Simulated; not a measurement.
# MgBe13: one candidate structure, part 2 of 3

Where does MgBe13 go from the start given, structure listed in a database for this formula (Fm-3c, No. 226)?

DFT PBE, scalar-relativistic, plane waves, PAW. Earlier steps stand in the parts before.

### 3 Relaxing cell and atoms

File input.yaml:

```yaml
crystal:
  lattice:
    - [0.0, 5.0485645175, 5.0485645175]
    - [5.0485645175, 0.0, 5.0485645175]
    - [5.0485645175, 5.0485645175, 0.0]
  atoms:
    - { symbol: Mg, position: [0.25, 0.25, 0.25] }
    - { symbol: Mg, position: [0.75, 0.75, 0.75] }
    - { symbol: Be, position: [0.0, 0.0, 0.0] }
    - { symbol: Be, position: [0.5, 0.5, 0.5] }
    - { symbol: Be, position: [0.06528546, 0.29032288, 0.93471454] }
    - { symbol: Be, position: [0.79032288, 0.56528546, 0.43471454] }
    - { symbol: Be, position: [0.56528546, 0.79032288, 0.20967712] }
    - { symbol: Be, position: [0.20967712, 0.56528546, 0.79032288] }
    - { symbol: Be, position: [0.79032288, 0.43471454, 0.20967712] }
    - { symbol: Be, position: [0.56528546, 0.43471454, 0.79032288] }
    - { symbol: Be, position: [0.20967712, 0.79032288, 0.43471454] }
    - { symbol: Be, position: [0.93471454, 0.06528546, 0.29032288] }
    - { symbol: Be, position: [0.29032288, 0.93471454, 0.06528546] }
    - { symbol: Be, position: [0.06528546, 0.70967712, 0.29032288] }
    - { symbol: Be, position: [0.06528546, 0.93471454, 0.70967712] }
    - { symbol: Be, position: [0.29032288, 0.70967712, 0.93471454] }
    - { symbol: Be, position: [0.70967712, 0.06528546, 0.93471454] }
    - { symbol: Be, position: [0.70967712, 0.29032288, 0.06528546] }
    - { symbol: Be, position: [0.93471454, 0.29032288, 0.70967712] }
    - { symbol: Be, position: [0.43471454, 0.79032288, 0.56528546] }
    - { symbol: Be, position: [0.43471454, 0.20967712, 0.79032288] }
    - { symbol: Be, position: [0.79032288, 0.20967712, 0.56528546] }
    - { symbol: Be, position: [0.43471454, 0.56528546, 0.20967712] }
    - { symbol: Be, position: [0.20967712, 0.43471454, 0.56528546] }
    - { symbol: Be, position: [0.56528546, 0.20967712, 0.43471454] }
    - { symbol: Be, position: [0.29032288, 0.06528546, 0.70967712] }
    - { symbol: Be, position: [0.93471454, 0.70967712, 0.06528546] }
    - { symbol: Be, position: [0.70967712, 0.93471454, 0.29032288] }
basis:
  ecutwfc: 420
kpoints:
  mp_grid: { grid: [6, 6, 6] }
hamiltonian:
  xc: pbe
scf:
  occupations: { method: gaussian, width: 0.1 }
output:
  forces: true
  stress: true
  eigenvalues: true
relax:
  adjacent_minimum: "off"
  f_tol: 0.01
  max_steps: 80
  cell: { stress_tol: 0.05 }
```

Run with:

```
dft run input.yaml --threads 1 --pin off --max-ram 2560MiB --backend cpu --events-out ev --progress --plain --runs-dir out
```

Standard output:

```text
Warning: RAYON_NUM_THREADS=1 ignored (pool sized by the plan → 1); use --threads N
Engine: dft, aarch64-unknown-linux-gnu
Pseudopotentials: kind: paw
Pseudopotential: Mg, paw, valence charge 10, recommended cutoff 420 eV (normal), Mg.paw
Pseudopotential: Be, paw, valence charge 2, recommended cutoff 420 eV (normal), Be.paw
Functional definition: PBE
  parameter kappa = 0.804
  parameter beta = 0.06672455060314922
  exchange = pbe_x(kappa = kappa, mu = beta*pi^2/3)
  correlation = pbe_c(beta = beta)
Crystal: 28 atoms, lattice volume = 257.356 Å³
Basis set: ecut = 420 eV, 5029 PW (Γ), exchange–correlation on 96×96×96 points (8 copies of the dense FFT grid, shifted against one another)
Bands: 64, of which v1, the nominal top of the filled ones, is band 36 counted from 1 (35 counted from 0)
Symmetry: 48 space group operations
Space group: Fm-3c (ITA 226), of the structure as read, at distance tolerance 6.4e-5 Å
k-points: 16 of 216
Non-local potential: Mg, projectors of the file, l = 0: 3, l = 1: 2, l = 2: 1
Non-local potential: Be, projectors of the file, l = 0: 2, l = 1: 2, l = 2: 1
PAW form: soft (Blöchl's): semilocal exchange-correlation on the pseudo side does not see the compensation charge
PAW one-centre angular grid: Mg, 110 points (default); XC on 64 Gauss nodes
PAW one-centre angular grid: Be, 110 points (default); XC on 64 Gauss nodes
Initial density: superposition of atomic densities (neutral atoms: chi_scale 0, normalization atom), corrected by the library's trained network
Initial wavefunctions: pseudopotential atomic-orbital guess
Functional: x = pbe(κ = 0.804, μ = 0.2195149727645171), c = pbe(β = 0.06672455060314922)
SCF iter   1: F=—  HF=-6259.473946 eV  |F-HF|=—  |Δ(HF+E_count)|=         —  Δρ=1.74e-3  dr2=2.03e-2  ethr=1.77e-3  ⟨swp⟩=7.3  Hψ=5644  notcnv=0  defer=90
preconditioner: auto → Kerker (q_TF=auto, 2.206 Å⁻¹)  [metal: Δε(μ)=0.028 eV  Ē_g=8.794 eV  σ=0.100 eV  W_gap=0.15  n_scr=58 (ndim 8)  ℏωp=17.3 eV  f_vac=0.000  D(μ)=4.31/eV (n_scr^D=14)]
SCF iter   2: F=—  HF=-6259.475230 eV  |F-HF|=—  |Δ(HF+E_count)|=   1.28e-3  Δρ=1.10e-3  dr2=8.68e-3  ethr=2.82e-5  ⟨swp⟩=1.1  Hψ=1185  notcnv=0  defer=103
SCF iter   3: F=—  HF=-6259.472989 eV  |F-HF|=—  |Δ(HF+E_count)|=   2.24e-3  Δρ=1.22e-4  dr2=1.04e-4  ethr=1.21e-5  ⟨swp⟩=2.0  Hψ=1042  notcnv=0  defer=103
SCF iter   4: F=—  HF=-6259.472930 eV  |F-HF|=—  |Δ(HF+E_count)|=   5.90e-5  Δρ=4.78e-5  dr2=8.65e-6  ethr=1.45e-7  ⟨swp⟩=2.1  Hψ=1134  notcnv=0  defer=103
SCF iter   5: F=—  HF=-6259.473365 eV  |F-HF|=—  |Δ(HF+E_count)|=   4.35e-4  Δρ=1.11e-5  dr2=4.84e-7  ethr=1.20e-8  ⟨swp⟩=2.0  Hψ=1254  notcnv=0  defer=103
SCF iter   6: F=-6259.473365 eV  HF=-6259.473365 eV  |F-HF|=2.96e-9  |Δ(HF+E_count)|=   1.93e-7  Δρ=2.23e-6  dr2=1.09e-8  ethr=1.39e-10  ⟨swp⟩=11.3  Hψ=5544  notcnv=0
SCF 1 converged in 6 iterations: F = -6259.473365 eV  dr2 = 1.09e-8
relax step   1: F+E_penalty+E_count = -6259.47336490 eV  Δ(F+E_penalty+E_count) = +0.000e0 eV  max|allowed force component| = 8.370e-3 eV/Å  Δτ_max = 0.0000 Å  P = -0.312 GPa  Ω = 257.356 Å³  (6 SCF iters, dr2 threshold 1.00e-7 eV, accepted)
Crystal: 28 atoms, lattice volume = 256.886 Å³
Initial density: handed on by an earlier stage of this run
Initial wavefunctions: those handed on with the density
iter 1 solved again at ethr=3.70e-7 eV; its pass at ethr=3.10e-3 eV (dr2=2.66e-4 eV) is discarded
SCF iter   1: F=—  HF=-6259.473757 eV  |F-HF|=—  |Δ(HF+E_count)|=         —  Δρ=1.42e-4  dr2=2.67e-4  ethr=3.70e-7  ⟨swp⟩=1.0  Hψ=2880  notcnv=0
preconditioner: auto → Kerker (q_TF=auto, 2.207 Å⁻¹)  [metal: Δε(μ)=0.037 eV  Ē_g=8.797 eV  σ=0.100 eV  W_gap=0.20  n_scr=58 (ndim 8)  ℏωp=17.3 eV  f_vac=0.000  D(μ)=4.27/eV (n_scr^D=14)]
SCF iter   2: F=—  HF=-6259.473707 eV  |F-HF|=—  |Δ(HF+E_count)|=   4.96e-5  Δρ=8.80e-5  dr2=1.06e-4  ethr=3.70e-7  ⟨swp⟩=1.0  Hψ=1024  notcnv=0
SCF iter   3: F=—  HF=-6259.474120 eV  |F-HF|=—  |Δ(HF+E_count)|=   4.13e-4  Δρ=1.50e-5  dr2=1.81e-6  ethr=1.47e-7  ⟨swp⟩=2.2  Hψ=1240  notcnv=0
SCF iter   4: F=-6259.474119 eV  HF=-6259.474119 eV  |F-HF|=2.52e-8  |Δ(HF+E_count)|=   8.50e-7  Δρ=3.23e-6  dr2=4.33e-8  ethr=3.38e-10  ⟨swp⟩=7.6  Hψ=4493  notcnv=0
SCF 2 converged in 4 iterations: F = -6259.474119 eV  dr2 = 4.33e-8
relax step   2: F+E_penalty+E_count = -6259.47411897 eV  Δ(F+E_penalty+E_count) = -7.541e-4 eV  max|allowed force component| = 5.597e-3 eV/Å  Δτ_max = 0.0001 Å  P = -0.120 GPa  Ω = 256.886 Å³  energy of the carried Pulay correction = +9.997e-5 eV  (4 SCF iters, dr2 threshold 2.43e-7 eV, accepted)
Crystal: 28 atoms, lattice volume = 256.621 Å³
iter 1 solved again at ethr=3.53e-7 eV; its pass at ethr=3.10e-3 eV (dr2=2.54e-4 eV) is discarded
SCF iter   1: F=—  HF=-6259.473939 eV  |F-HF|=—  |Δ(HF+E_count)|=         —  Δρ=1.39e-4  dr2=2.55e-4  ethr=3.53e-7  ⟨swp⟩=1.0  Hψ=2880  notcnv=0
preconditioner: auto → Kerker (q_TF=auto, 2.207 Å⁻¹)  [metal: Δε(μ)=0.035 eV  Ē_g=8.803 eV  σ=0.100 eV  W_gap=0.19  n_scr=58 (ndim 8)  ℏωp=17.3 eV  f_vac=0.000  D(μ)=4.27/eV (n_scr^D=14)]
SCF iter   2: F=—  HF=-6259.473903 eV  |F-HF|=—  |Δ(HF+E_count)|=   3.62e-5  Δρ=8.31e-5  dr2=9.36e-5  ethr=3.53e-7  ⟨swp⟩=1.0  Hψ=1024  notcnv=0
SCF iter   3: F=—  HF=-6259.474355 eV  |F-HF|=—  |Δ(HF+E_count)|=   4.52e-4  Δρ=1.18e-5  dr2=1.14e-6  ethr=1.30e-7  ⟨swp⟩=2.2  Hψ=1239  notcnv=0
SCF iter   4: F=—  HF=-6259.474313 eV  |F-HF|=—  |Δ(HF+E_count)|=   4.21e-5  Δρ=2.53e-6  dr2=3.58e-8  ethr=4.98e-11  ⟨swp⟩=5.6  Hψ=4156  notcnv=0
SCF iter   5: F=-6259.474313 eV  HF=-6259.474313 eV  |F-HF|=8.81e-10  |Δ(HF+E_count)|=   1.50e-8  Δρ=7.23e-7  dr2=1.98e-9  ethr=4.97e-11  ⟨swp⟩=2.1  Hψ=2953  notcnv=0
SCF 3 converged in 5 iterations: F = -6259.474313 eV  dr2 = 1.98e-9
relax step   3: F+E_penalty+E_count = -6259.47431257 eV  Δ(F+E_penalty+E_count) = -1.936e-4 eV  max|allowed force component| = 3.028e-4 eV/Å  Δτ_max = 0.0004 Å  P = +0.000 GPa  Ω = 256.621 Å³  energy of the carried Pulay correction = +1.565e-4 eV  (5 SCF iters, dr2 threshold 3.59e-8 eV, accepted)
Initial wavefunctions: pseudopotential atomic-orbital guess (no wavefunctions were taken with the density)
iter 1 solved again at ethr=1.51e-10 eV; its pass at ethr=3.10e-3 eV (dr2=1.08e-7 eV) is discarded
SCF iter   1: F=—  HF=-6259.473690 eV  |F-HF|=—  |Δ(HF+E_count)|=         —  Δρ=2.40e-6  dr2=4.36e-9  ethr=1.51e-10  ⟨swp⟩=5.3  Hψ=9440  notcnv=0
preconditioner: auto → Kerker (q_TF=auto, 2.207 Å⁻¹)  [metal: Δε(μ)=0.037 eV  Ē_g=8.803 eV  σ=0.100 eV  W_gap=0.20  n_scr=58 (ndim 8)  ℏωp=17.3 eV  f_vac=0.000  D(μ)=4.26/eV (n_scr^D=14)]
SCF iter   2: F=—  HF=-6259.474170 eV  |F-HF|=—  |Δ(HF+E_count)|=   4.80e-4  Δρ=1.18e-6  dr2=1.49e-9  ethr=6.06e-12  ⟨swp⟩=2.0  Hψ=1618  notcnv=0
SCF iter   3: F=—  HF=-6259.474170 eV  |F-HF|=—  |Δ(HF+E_count)|=   1.53e-9  Δρ=6.00e-7  dr2=5.64e-10  ethr=2.06e-12  ⟨swp⟩=1.0  Hψ=1002  notcnv=0
SCF iter   4: F=-6259.474170 eV  HF=-6259.474170 eV  |F-HF|=1.82e-12  |Δ(HF+E_count)|=  3.13e-10  Δρ=8.66e-8  dr2=1.77e-11  ethr=1.00e-12  ⟨swp⟩=8.3  Hψ=3481  notcnv=0
SCF 4 converged in 4 iterations: F = -6259.474170 eV  dr2 = 1.77e-11
relax step   4: F+E_penalty+E_count = -6259.47417008 eV  Δ(F+E_penalty+E_count) = +1.425e-4 eV  max|allowed force component| = 3.159e-4 eV/Å  Δτ_max = 0.0000 Å  P = -0.001 GPa  Ω = 256.621 Å³  stress off target by 7.25e-4 GPa  SCF on the basis re-selected at this cell (its energy is not comparable with the rows above)  (4 SCF iters)
basis re-selected at this cell: Δ(F+E_penalty+E_count) = +1.425e-4 eV, ΔP = -0.001 GPa vs the last step (what re-selecting the basis moved, of the pressure what is left beyond the Pulay correction that the steps carried, after the strain that the cell walked since its last selection, with what the two solves' SCF thresholds leave and, on support functions, any second-order correction that the steps lacked; it is no measure of the basis error at this ecutwfc). This SCF's stress stands 7.25e-4 GPa from its target on what of the cell is left free (relax.cell.stress_tol is 5.00e-2 GPa) and its largest allowed force component is 3.16e-4 eV/Å (relax.f_tol is 1.00e-2 eV/Å): within both
SCF converged after 4 iterations
Free energy (F): -6259.474170 eV
Harris-Foulkes:  -6259.474170 eV  (|F-HF|=1.82e-12)
Internal energy: -6259.452855 eV  (E = F + TS)
E sigma→0 (E₀):  -6259.463513 eV
Entropy (-TS):   -0.021315 eV (-0.761 meV/atom)
Fermi energy:    7.153606 eV
--- Per-component energies (eV) ---
  E_band       = -562.375540
  E_kinetic    = 692.144379
  E_local      = -3471.894360  (includes V_loc(G=0)·N_el)
  E_nonlocal   = 309.961068
  E_hartree    = 1307.804449
  E_xc         = -569.572470
  E_vxc        = -612.056199  (∫ρ·V_xc dr)
  E_paw        = -2135.631752  (= ΣΔE_a)
  E_vpaw       = -96.139476  (= ΣTr[D̂ρ^β])
  E_aug_tail   = -0.000012  (compensation charges beyond the density's cutoff)
  E_ewald      = -2392.264158
  E_smearing   = -0.021315  (= −TS)
  E_closure    = 0.000000  (closes the sum)
  Σ components = -6259.474170   (vs F -6259.474170, Δ=0.00e0)
--- Forces (eV/Å), atoms counted from 1 ---
  atom   1  Mg     0.00000000     0.00000000    -0.00000000
  atom   2  Mg     0.00000000    -0.00000000     0.00000000
  atom   3  Be    -0.00000000     0.00000000     0.00000000
  atom   4  Be    -0.00000000     0.00000000    -0.00000000
  atom   5  Be    -0.00031590     0.00000000     0.00005093
  atom   6  Be    -0.00000000    -0.00031590     0.00005093
  atom   7  Be    -0.00000000     0.00031590     0.00005093
  atom   8  Be     0.00005093    -0.00000000     0.00031590
  atom   9  Be    -0.00005093     0.00000000    -0.00031590
  atom  10  Be    -0.00031590     0.00005093     0.00000000
  atom  11  Be    -0.00031590    -0.00005093     0.00000000
  atom  12  Be     0.00005093    -0.00031590     0.00000000
  atom  13  Be    -0.00000000     0.00005093    -0.00031590
  atom  14  Be     0.00000000     0.00005093     0.00031590
  atom  15  Be    -0.00005093     0.00031590    -0.00000000
  atom  16  Be    -0.00005093    -0.00031590    -0.00000000
  atom  17  Be     0.00000000    -0.00005093     0.00031590
  atom  18  Be     0.00005093     0.00031590     0.00000000
  atom  19  Be     0.00000000    -0.00005093    -0.00031590
  atom  20  Be     0.00005093     0.00000000    -0.00031590
  atom  21  Be     0.00000000    -0.00031590    -0.00005093
  atom  22  Be     0.00031590     0.00005093    -0.00000000
  atom  23  Be     0.00031590    -0.00005093    -0.00000000
  atom  24  Be     0.00000000     0.00031590    -0.00005093
  atom  25  Be    -0.00005093    -0.00000000     0.00031590
  atom  26  Be     0.00031590    -0.00000000     0.00005093
  atom  27  Be     0.00031590    -0.00000000    -0.00005093
  atom  28  Be    -0.00031590     0.00000000    -0.00005093
  max |Σ_I F_I| component: 2.29e-17 eV/Å
--- Stress (GPa, compression-positive) ---
       -0.000725       0.000000       0.000000
        0.000000      -0.000725       0.000000
        0.000000       0.000000      -0.000725
  P = ⅓ Tr σ = -0.0007 GPa (-0.007 kbar)
--- Band table (eV; the first three rows and the last of 16) ---
  k-point 0: bands = ["-69.3145", "-69.3145", "-36.0677", "-36.0677", "-36.0677", "-36.0677", "-36.0677", "-36.0677", "-3.3418", "-1.2150", "-0.5392", "-0.5392", "-0.5392", "0.9749", "0.9749", "0.9973", "0.9973", "0.9973", "1.0967", "1.0967", "1.0967", "1.5320", "1.9714", "4.8787", "4.8787", "5.0572", "5.0572", "5.0572", "5.1935", "5.1935", "5.1935", "5.2231", "5.2231", "5.2231", "7.9164", "7.9164", "7.9164", "8.2689", "8.9627", "8.9627", "8.9627", "8.9913", "8.9913", "8.9913", "9.8479", "10.5700", "10.5700", "10.8083", "10.8083", "10.8083", "11.1858", "11.1858", "11.1858", "11.3880", "11.3880", "12.2781", "12.7626", "12.8536", "13.0178", "13.0178", "13.0178", "13.9119", "13.9119", "13.9119"]
  k-point 1: bands = ["-69.3145", "-69.3145", "-36.0677", "-36.0677", "-36.0677", "-36.0677", "-36.0677", "-36.0677", "-3.2577", "-1.5416", "-0.5369", "-0.5369", "-0.3915", "0.4232", "0.4232", "0.6255", "1.0112", "1.1716", "1.1716", "1.7911", "1.7911", "2.1626", "2.4925", "4.1989", "4.2067", "4.2067", "4.9408", "4.9408", "5.1785", "5.1785", "5.2385", "5.5371", "5.5371", "5.6507", "7.1830", "7.7547", "7.7547", "8.2110", "8.6541", "8.6541", "8.7042", "9.1961", "9.1961", "9.4285", "10.2280", "10.6559", "10.6559", "10.7871", "10.8854", "11.2330", "11.2330", "11.3285", "11.3285", "11.6679", "11.6679", "11.7383", "12.5132", "12.9476", "12.9635", "12.9635", "13.7519", "14.2244", "14.2244", "14.4236"]
  k-point 2: bands = ["-69.3145", "-69.3145", "-36.0677", "-36.0677", "-36.0677", "-36.0677", "-36.0677", "-36.0677", "-3.0092", "-2.0935", "-0.4882", "-0.4882", "-0.2766", "-0.0308", "-0.0308", "0.1620", "1.4112", "1.6486", "1.6486", "2.6365", "2.6365", "2.8953", "3.2810", "3.2810", "3.3782", "3.5523", "4.4751", "4.4751", "5.1518", "5.2667", "5.2667", "5.5724", "5.5724", "5.6901", "6.2439", "6.9090", "7.5418", "7.5418", "8.0739", "8.0739", "9.5005", "9.7950", "9.7992", "9.7992", "10.4025", "10.6301", "10.6660", "10.7210", "10.7210", "11.4798", "11.5658", "11.5658", "11.9560", "11.9560", "12.6954", "12.6954", "12.8670", "12.9633", "12.9633", "13.4786", "14.2647", "14.2647", "14.5826", "15.0485"]
  k-point 15: bands = ["-69.3145", "-69.3145", "-36.0677", "-36.0677", "-36.0677", "-36.0677", "-36.0677", "-36.0677", "-2.5199", "-2.2238", "-1.6186", "-1.3125", "-0.5602", "0.4013", "0.6421", "1.6582", "1.7031", "1.8546", "1.8728", "2.1690", "3.0661", "3.1120", "3.2000", "3.2108", "3.4949", "3.7452", "4.2206", "4.5010", "4.5615", "4.8165", "4.8546", "5.1449", "5.4219", "5.5030", "5.9460", "6.1995", "7.2347", "7.4001", "7.9693", "8.0685", "9.5154", "9.5427", "9.8153", "10.0952", "10.3339", "10.3612", "10.8811", "11.0722", "11.6552", "11.8188", "12.0762", "12.0936", "12.4898", "12.7165", "12.8158", "12.9737", "13.2094", "13.2516", "13.4091", "13.9113", "14.5692", "14.7680", "14.9437", "14.9999"]
--- Relaxed structure (3 steps of the walk, 3 accepted, 1 SCFs on fresh bases) ---
  F+E_penalty+E_count = -6259.47417008 eV   max|allowed force component| = 3.159e-4 eV/Å   (the final SCF, on the basis selected at the relaxed cell)
  cell:  # Å, volume = 256.6213 Å³
    - [2.2292252643918205e-34, 5.043758180435174, 5.043758180435174]
    - [5.043758180435174, 3.2482996709709386e-34, 5.043758180435174]
    - [5.043758180435174, 5.043758180435174, 1.1783047826071052e-34]
  atoms:
    - { symbol: Mg, position: [0.25, 0.25, 0.25] }
    - { symbol: Mg, position: [0.7499999999999999, 0.7499999999999999, 0.7499999999999999] }
    - { symbol: Be, position: [-2.0125748487011527e-21, -3.7397790173297276e-21, 3.0656750486542115e-21] }
    - { symbol: Be, position: [0.5, 0.5, 0.5] }
    - { symbol: Be, position: [0.06528243950501147, 0.29024706813150647, 0.9347175604949884] }
    - { symbol: Be, position: [0.7902470681315064, 0.5652824395050116, 0.43471756049498844] }
    - { symbol: Be, position: [0.5652824395050116, 0.7902470681315064, 0.20975293186849364] }
    - { symbol: Be, position: [0.2097529318684936, 0.5652824395050116, 0.7902470681315064] }
    - { symbol: Be, position: [0.7902470681315064, 0.43471756049498844, 0.20975293186849364] }
    - { symbol: Be, position: [0.5652824395050116, 0.43471756049498844, 0.7902470681315064] }
    - { symbol: Be, position: [0.20975293186849364, 0.7902470681315064, 0.43471756049498844] }
    - { symbol: Be, position: [0.9347175604949883, 0.06528243950501145, 0.29024706813150647] }
    - { symbol: Be, position: [0.29024706813150647, 0.9347175604949883, 0.06528243950501145] }
    - { symbol: Be, position: [0.0652824395050115, 0.7097529318684936, 0.2902470681315064] }
    - { symbol: Be, position: [0.06528243950501161, 0.9347175604949882, 0.7097529318684935] }
    - { symbol: Be, position: [0.2902470681315066, 0.7097529318684934, 0.9347175604949882] }
    - { symbol: Be, position: [0.7097529318684934, 0.06528243950501161, 0.9347175604949882] }
    - { symbol: Be, position: [0.7097529318684935, 0.29024706813150647, 0.06528243950501156] }
    - { symbol: Be, position: [0.9347175604949882, 0.2902470681315066, 0.7097529318684934] }
    - { symbol: Be, position: [0.43471756049498844, 0.7902470681315064, 0.5652824395050116] }
    - { symbol: Be, position: [0.43471756049498844, 0.20975293186849364, 0.7902470681315064] }
    - { symbol: Be, position: [0.7902470681315064, 0.2097529318684936, 0.5652824395050116] }
    - { symbol: Be, position: [0.4347175604949885, 0.5652824395050116, 0.20975293186849364] }
    - { symbol: Be, position: [0.2097529318684936, 0.4347175604949885, 0.5652824395050116] }
    - { symbol: Be, position: [0.5652824395050116, 0.2097529318684936, 0.4347175604949885] }
    - { symbol: Be, position: [0.29024706813150647, 0.06528243950501153, 0.7097529318684936] }
    - { symbol: Be, position: [0.9347175604949882, 0.7097529318684934, 0.06528243950501156] }
    - { symbol: Be, position: [0.7097529318684934, 0.9347175604949882, 0.2902470681315066] }
```

It took 83 s on 1 thread of Arm Neoverse V1, shared host; peak memory 0.59 GiB.

Step by step:

```
step  energy from step 1 (eV/cell)  largest force component (eV/Å)  pressure (GPa)  volume (Å³)
   1                        0.0000                          0.0084           -0.31       257.36
   2                       -0.0008                          0.0056           -0.12       256.89
   3                       -0.0009                          0.0003            0.00       256.62
   4                       -0.0008                          0.0003            0.00       256.62
```

Step 1 is the start. Step 4 repeats the geometry before it on a plane-wave basis chosen anew for that cell, so its energy need not be comparable with the rows above.

|  | before | after | change |
| --- | --- | --- | --- |
| a (Å) | 7.140 | 7.133 | -0.1 % |
| b (Å) | 7.140 | 7.133 | -0.1 % |
| c (Å) | 7.140 | 7.133 | -0.1 % |
| volume (Å³/atom) | 9.19 | 9.17 | -0.3 % |
| shortest distance (Å) | 2.125 | 2.122 | -0.1 % |
| space group (0.01 Å) | Fm-3c | Fm-3c | same |

The run keeps the 48 symmetry operations of the start, so it could not have lowered the symmetry.

(Continued in part 3 of 3.)
